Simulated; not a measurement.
**Ag: stress in a strained cell**

Aim: deform Ag (zz strain of -3 %) and compute stress, forces and field gradients with LAPW, PAW and all-electron datasets made for the crystal.

Method: DFT LDA, scalar-relativistic.

## Step 1: The structure to begin with

Symmetry: Fm-3m, No. 225, cubic system. The conventional cell has a = 4.086 Å, b = 4.086 Å, c = 4.086 Å, α = 90.00°, β = 90.00°, γ = 90.00°. Around Ag (site symmetry m-3m) lie 12 Ag at 2.89 Å.

Coordinates:

```xyz
1
Lattice="0.0000 2.0431 2.0431 2.0431 0.0000 2.0431 2.0431 2.0431 0.0000" Properties=species:S:1:pos:R:3 pbc="T T T"
Ag    0.0000    0.0000    0.0000
```

## Step 2: The deformed structure

Space group Fm-3m before, I4/mmm after.

## Step 3: All-electron LAPW

File input.yaml:

```yaml
crystal:
  lattice:
    - [0.0, 2.0431, 1.981807]
    - [2.0431, 0.0, 1.981807]
    - [2.0431, 2.0431, 0.0]
  atoms:
    - { symbol: Ag, position: [0.0, 0.0, 0.0] }
kpoints:
  mp_grid: { grid: [15, 15, 15] }
  band_path:
    path:
      - [0.0, 0.0, 0.0]
      - [0.0, 0.5, 0.5]
      - [0.25, 0.75, 0.5]
      - [0.0, 0.5, 0.0]
      - [0.0, 0.0, 0.0]
      - [0.5, 0.5, 0.0]
      - [0.3828515251, 0.6171484749, 0.0]
      - [-0.3828515251, 0.3828515251, 0.0]
      - [0.0, 0.0, 0.0]
    npoints: 5
scf:
  occupations: { method: fermi_dirac, width: 0.05 }
hamiltonian:
  xc: lda
  pseudopotentials: { kind: all_electron, lapw: { basis_error: 0.001 } }
output:
  forces: true
  stress: true
  eigenvalues: true
```

Run with:

```
$ dft run input.yaml --threads 1 --pin off --max-ram 3072MiB --backend cpu --events-out ev --progress --plain --runs-dir out
```

Standard output, cut to the lines that bear on the results:

```text
LAPW: plane waves up to 8.078 Å⁻¹, error target 1.0e-3 eV per atom; small_component_spin mean_spin; Ag in spheres of 1.423 Å, 19 of its electrons in bands, Dirac shells []
[...]
Pseudopotentials: kind: all_electron
Pseudopotential: Ag, LAPW, valence charge 19, Koelling and Harmon's equation, gaussian nucleus
Functional definition: SPW92
[...]
Crystal: 1 atoms, lattice volume = 16.545 Å³
Basis set: ecut = 248.64594444497337 eV, 161 PW (Γ), exchange–correlation at level 2
Bands: 14, of which v1, the nominal top of the filled ones, is band 10 counted from 1 (9 counted from 0)
Symmetry: 16 space group operations
Space group: I4/mmm (ITA 139), of the structure as read, at distance tolerance 2.5e-5 Å
k-points: 288 of 3375
[...]
SCF iter   1: F=—  HF=-144524.345323 eV  |F-HF|=—  |Δ(HF+E_count)|=         —  Δρ=2.25e-2  dr2=4.88e-2  ethr=2.55e-4  ⟨swp⟩=3.0  Hψ=29842  notcnv=0
[...]
SCF iter   6: F=-144524.036044 eV  HF=-144524.036044 eV  |F-HF|=6.40e-10  |Δ(HF+E_count)|=   1.31e-6  Δρ=5.40e-6  dr2=3.26e-9  ethr=3.36e-10  ⟨swp⟩=3.0  Hψ=12378  notcnv=0
[...]
NSCF: frozen V_eff on 41 k-points
SCF converged after 6 iterations
Free energy (F): -144524.036044 eV
[...]
E sigma→0 (E₀):  -144524.034704 eV
Entropy (-TS):   -0.002679 eV (-2.679 meV/atom)
Fermi energy:    19.260332 eV
[...]
--- Forces (eV/Å), atoms counted from 1 ---
  atom   1  Ag    -0.00000000    -0.00000000    -0.00000000
[...]
--- Stress (GPa, compression-positive) ---
       -4.306066       0.000000       0.000000
        0.000000      -4.306066       0.000000
        0.000000       0.000000      -3.997523
  P = ⅓ Tr σ = -4.2032 GPa (-42.032 kbar)
--- Band table (eV; the first three rows and the last of 288) ---
  k-point 0: bands = ["-72.6761", "-36.1263", "-36.1261", "-36.1261", "11.0402", "14.1972", "14.1972", "14.3984", "15.2701", "15.4783", "35.0852", "38.5966", "38.5966", "39.0365"]
[...]
```

It took 20 s on 1 thread of Intel Xeon Platinum 8488C (Sapphire Rapids), shared host; peak memory 0.45 GiB.

This run gives: pressure -4.20 GPa; no gap.

## Step 4: PAW on the default files

File input.yaml:

```yaml
crystal:
  lattice:
    - [0.0, 2.0431, 1.981807]
    - [2.0431, 0.0, 1.981807]
    - [2.0431, 2.0431, 0.0]
  atoms:
    - { symbol: Ag, position: [0.0, 0.0, 0.0] }
kpoints:
  mp_grid: { grid: [15, 15, 15] }
scf:
  occupations: { method: fermi_dirac, width: 0.05 }
hamiltonian:
  xc: lda
  pseudopotentials: { kind: paw }
output:
  forces: true
  stress: true
  eigenvalues: true
  efg: { contact_densities: true }
  write_density: true
  write_potential: true
  elf: true
  volumetric_format: npy
```

Run with:

```
$ dft run input.yaml --threads 1 --pin off --max-ram 3072MiB --backend cpu --events-out ev --progress --plain --runs-dir out
```

Standard output, cut to the lines that bear on the results:

```text
Ag: output.efg is read without spin–orbit coupling, which moves field gradients at and beside such atoms by some per cent and up to a factor of two; PAW files take it under magnetization.noncollinear and magnetization.spin_orbit
[...]
Pseudopotentials: kind: paw
Pseudopotential: Ag, paw, valence charge 19, recommended cutoff 420 eV (normal)
[... 1 set-up line as earlier in the session ...]
[...]
Crystal: 1 atoms, lattice volume = 16.545 Å³
Basis set: ecut = 420 eV, 331 PW (Γ)
Bands: 14, of which v1, the nominal top of the filled ones, is band 10 counted from 1 (9 counted from 0)
[... 2 set-up lines as earlier in the session ...]
k-points: 288 of 3375
[...]
SCF iter   1: F=—  HF=-7458.152760 eV  |F-HF|=—  |Δ(HF+E_count)|=         —  Δρ=1.42e-2  dr2=2.80e-2  ethr=1.77e-3  ⟨swp⟩=4.7  Hψ=20550  notcnv=0
[...]
SCF converged after 6 iterations
Free energy (F): -7458.143842 eV
[...]
E sigma→0 (E₀):  -7458.142503 eV
Entropy (-TS):   -0.002677 eV (-2.677 meV/atom)
Fermi energy:    17.773992 eV
[...]
--- Forces (eV/Å), atoms counted from 1 ---
  atom   1  Ag     0.00000000    -0.00000000     0.00000000
[...]
--- Stress (GPa, compression-positive) ---
       -4.310365       0.000000       0.000000
        0.000000      -4.310365       0.000000
        0.000000       0.000000      -4.002929
  P = ⅓ Tr σ = -4.2079 GPa (-42.079 kbar)
--- PAW observables at the nuclei: V_zz in 10²¹ V/m², potentials from the cell's mean, atoms counted from 1 ---
  atom   1  Ag V_zz =    +0.195879   η = 0.0000   by run symmetry: allowed
            electrostatic potential = -7483.568313 V   contact ρ = 944553.559526 e/Å³
--- Band table (eV; the first three rows and the last of 288) ---
  k-point 0: bands = ["-74.1878", "-37.6323", "-37.6318", "-37.6318", "9.5549", "12.7129", "12.7129", "12.9140", "13.7849", "13.9927", "33.6095", "37.1246", "37.1246", "37.5664"]
[...]
```

It took 4.8 s on 1 thread of Intel Xeon Platinum 8488C (Sapphire Rapids), shared host; peak memory 0.43 GiB.

Result: pressure -4.21 GPa; no gap; Vzz Ag 0.20 (η = 0.00) (10²¹ V/m²).

The fields are shown in the conventional cell of this run's space group, carried over from its grid by interpolation.

Density in a lattice plane of the grid's cell (edges 2.89 and 3.96 Å, at 0.000 of the third edge), which holds Ag.

Ten even steps from '0' (0.10 e/Å³) to '9' (21.16 e/Å³):
```
875310000000001357
553210000000001235
221100000000000112
000000000000000000
000000000000000000
000000000000000000
000000000000000000
000000000000000000
000000000000000000
000000000000000000
000000000000000000
000000000000000000
000000000000000000
000000000000000000
000000000000000000
000000000000000000
221100000000000112
553210000000001235
875310000000001357
996420000000002469
```
Columns run along the first of these edges and rows up along the second, over one cell in 18 and 20 even steps from the bottom left corner. Atoms in the plane (fractional): Ag at (0.00, 0.00).

ELF in the same plane.

Values, 12 rows by 8 columns:
```
0.73 0.62 0.41 0.20 0.17 0.20 0.41 0.62
0.52 0.45 0.28 0.18 0.19 0.18 0.28 0.45
0.27 0.23 0.18 0.19 0.20 0.19 0.18 0.23
0.17 0.17 0.18 0.19 0.19 0.19 0.18 0.17
0.16 0.16 0.17 0.18 0.17 0.18 0.17 0.16
0.15 0.16 0.17 0.17 0.17 0.17 0.17 0.16
0.16 0.16 0.17 0.18 0.17 0.18 0.17 0.16
0.17 0.17 0.18 0.19 0.19 0.19 0.18 0.17
0.27 0.23 0.18 0.19 0.20 0.19 0.18 0.23
0.52 0.45 0.28 0.18 0.19 0.18 0.28 0.45
0.73 0.62 0.41 0.20 0.17 0.20 0.41 0.62
0.87 0.71 0.47 0.22 0.17 0.22 0.47 0.71
```
Columns run along the first of these edges and rows up along the second, over one cell in 8 and 12 even steps from the bottom left corner. Atoms in the plane (fractional): Ag at (0.00, 0.00).

Both are smooth fields of the valence electrons: close to the nuclei they are not physical.

## Step 5: All-electron PAW on datasets made for the crystal

input.yaml, as its differences from that of step 4:

```diff
@@ -13,3 +13,3 @@
   xc: lda
-  pseudopotentials: { kind: paw }
+  pseudopotentials: { kind: all_electron, datasets: crystal }
 output:
@@ -19,5 +19 @@
   efg: { contact_densities: true }
-  write_density: true
-  write_potential: true
-  elf: true
-  volumetric_format: npy
```

Run with:

```
$ dft run input.yaml --threads 1 --pin off --max-ram 3072MiB --backend cpu --events-out ev --progress --plain --runs-dir out
```

Standard output, cut to the lines that bear on the results:

```text
[...]
Ag: output.efg is read without spin–orbit coupling, which moves field gradients at and beside such atoms by some per cent and up to a factor of two; PAW files take it under magnetization.noncollinear and magnetization.spin_orbit
[...]
[... 1 set-up line as earlier in the session ...]
Pseudopotential: Ag, paw, valence charge 19, recommended cutoff 260 eV (normal), Koelling and Harmon's equation, gaussian nucleus
[... 1 set-up line as earlier in the session ...]
[...]
Crystal: 1 atoms, lattice volume = 16.545 Å³
Basis set: ecut = 260 eV, 169 PW (Γ)
Bands: 10, of which v1, the nominal top of the filled ones, is band 6 counted from 1 (5 counted from 0)
[... 2 set-up lines as earlier in the session ...]
k-points: 288 of 3375
[...]
Fermi energy:    19.260324 eV
[...]
  The terms above E_closure are by the made datasets' own strengths, without shells solved beside the bands.
--- Forces (eV/Å), atoms counted from 1 ---
  atom   1  Ag     0.00000000     0.00000000     0.00000000
[...]
--- Stress (GPa, compression-positive) ---
       -4.305788       0.000000       0.000000
        0.000000      -4.305788       0.000000
        0.000000       0.000000      -3.997631
  P = ⅓ Tr σ = -4.2031 GPa (-42.031 kbar)
  It holds what live shells' own plane waves past their cutoff add
--- PAW observables at the nuclei: V_zz in 10²¹ V/m², potentials from the cell's mean, atoms counted from 1 ---
  atom   1  Ag V_zz =    +0.199925   η = 0.0000   by run symmetry: allowed
            electrostatic potential = -7479.460111 V   contact ρ = 944534.506703 e/Å³
--- Band table (eV; the first three rows and the last of 288) ---
  k-point 0: bands = ["11.0402", "14.1973", "14.1973", "14.3984", "15.2700", "15.4782", "35.0853", "38.5966"]
[...]
```

Wall time 9.5 s (1 thread of Intel Xeon Platinum 8488C (Sapphire Rapids), shared host); peak memory 0.49 GiB.

Result: pressure -4.20 GPa; no gap; Vzz Ag 0.20 (η = 0.00) (10²¹ V/m²).

## Step 6: Stress and forces compared

Stress (GPa, compression positive):

```tsv
method	xx	yy	zz	yz	xz	xy
LAPW	-4.31	-4.31	-4.00	0.00	0.00	0.00
PAW	-4.31	-4.31	-4.00	0.00	0.00	0.00
crystal datasets	-4.31	-4.31	-4.00	0.00	0.00	0.00
```

| method | pressure (GPa) | Vzz Ag (10²¹ V/m²) | SCF cycles, all passes |
| --- | --- | --- | --- |
| LAPW | -4.20 | – | 6 |
| PAW | -4.21 | 0.20 | 6 |
| crystal datasets | -4.20 | 0.20 | 8 |

## Step 7: Summary of results

| quantity | value |
| --- | --- |
| pressure | LAPW -4.20, PAW -4.21, crystal datasets -4.20 GPa |
| largest shear or deviatoric stress (LAPW) | 0.21 GPa |

**Reading.** The largest part of the stress beyond the pressure is 0.21 GPa in size, in the zz component. No run of the undeformed cell stands beside it, so the pressure holds what the given cell had before the change. PAW: stress within 0.01 GPa of LAPW. Crystal datasets: stress within 0.01 GPa of LAPW.
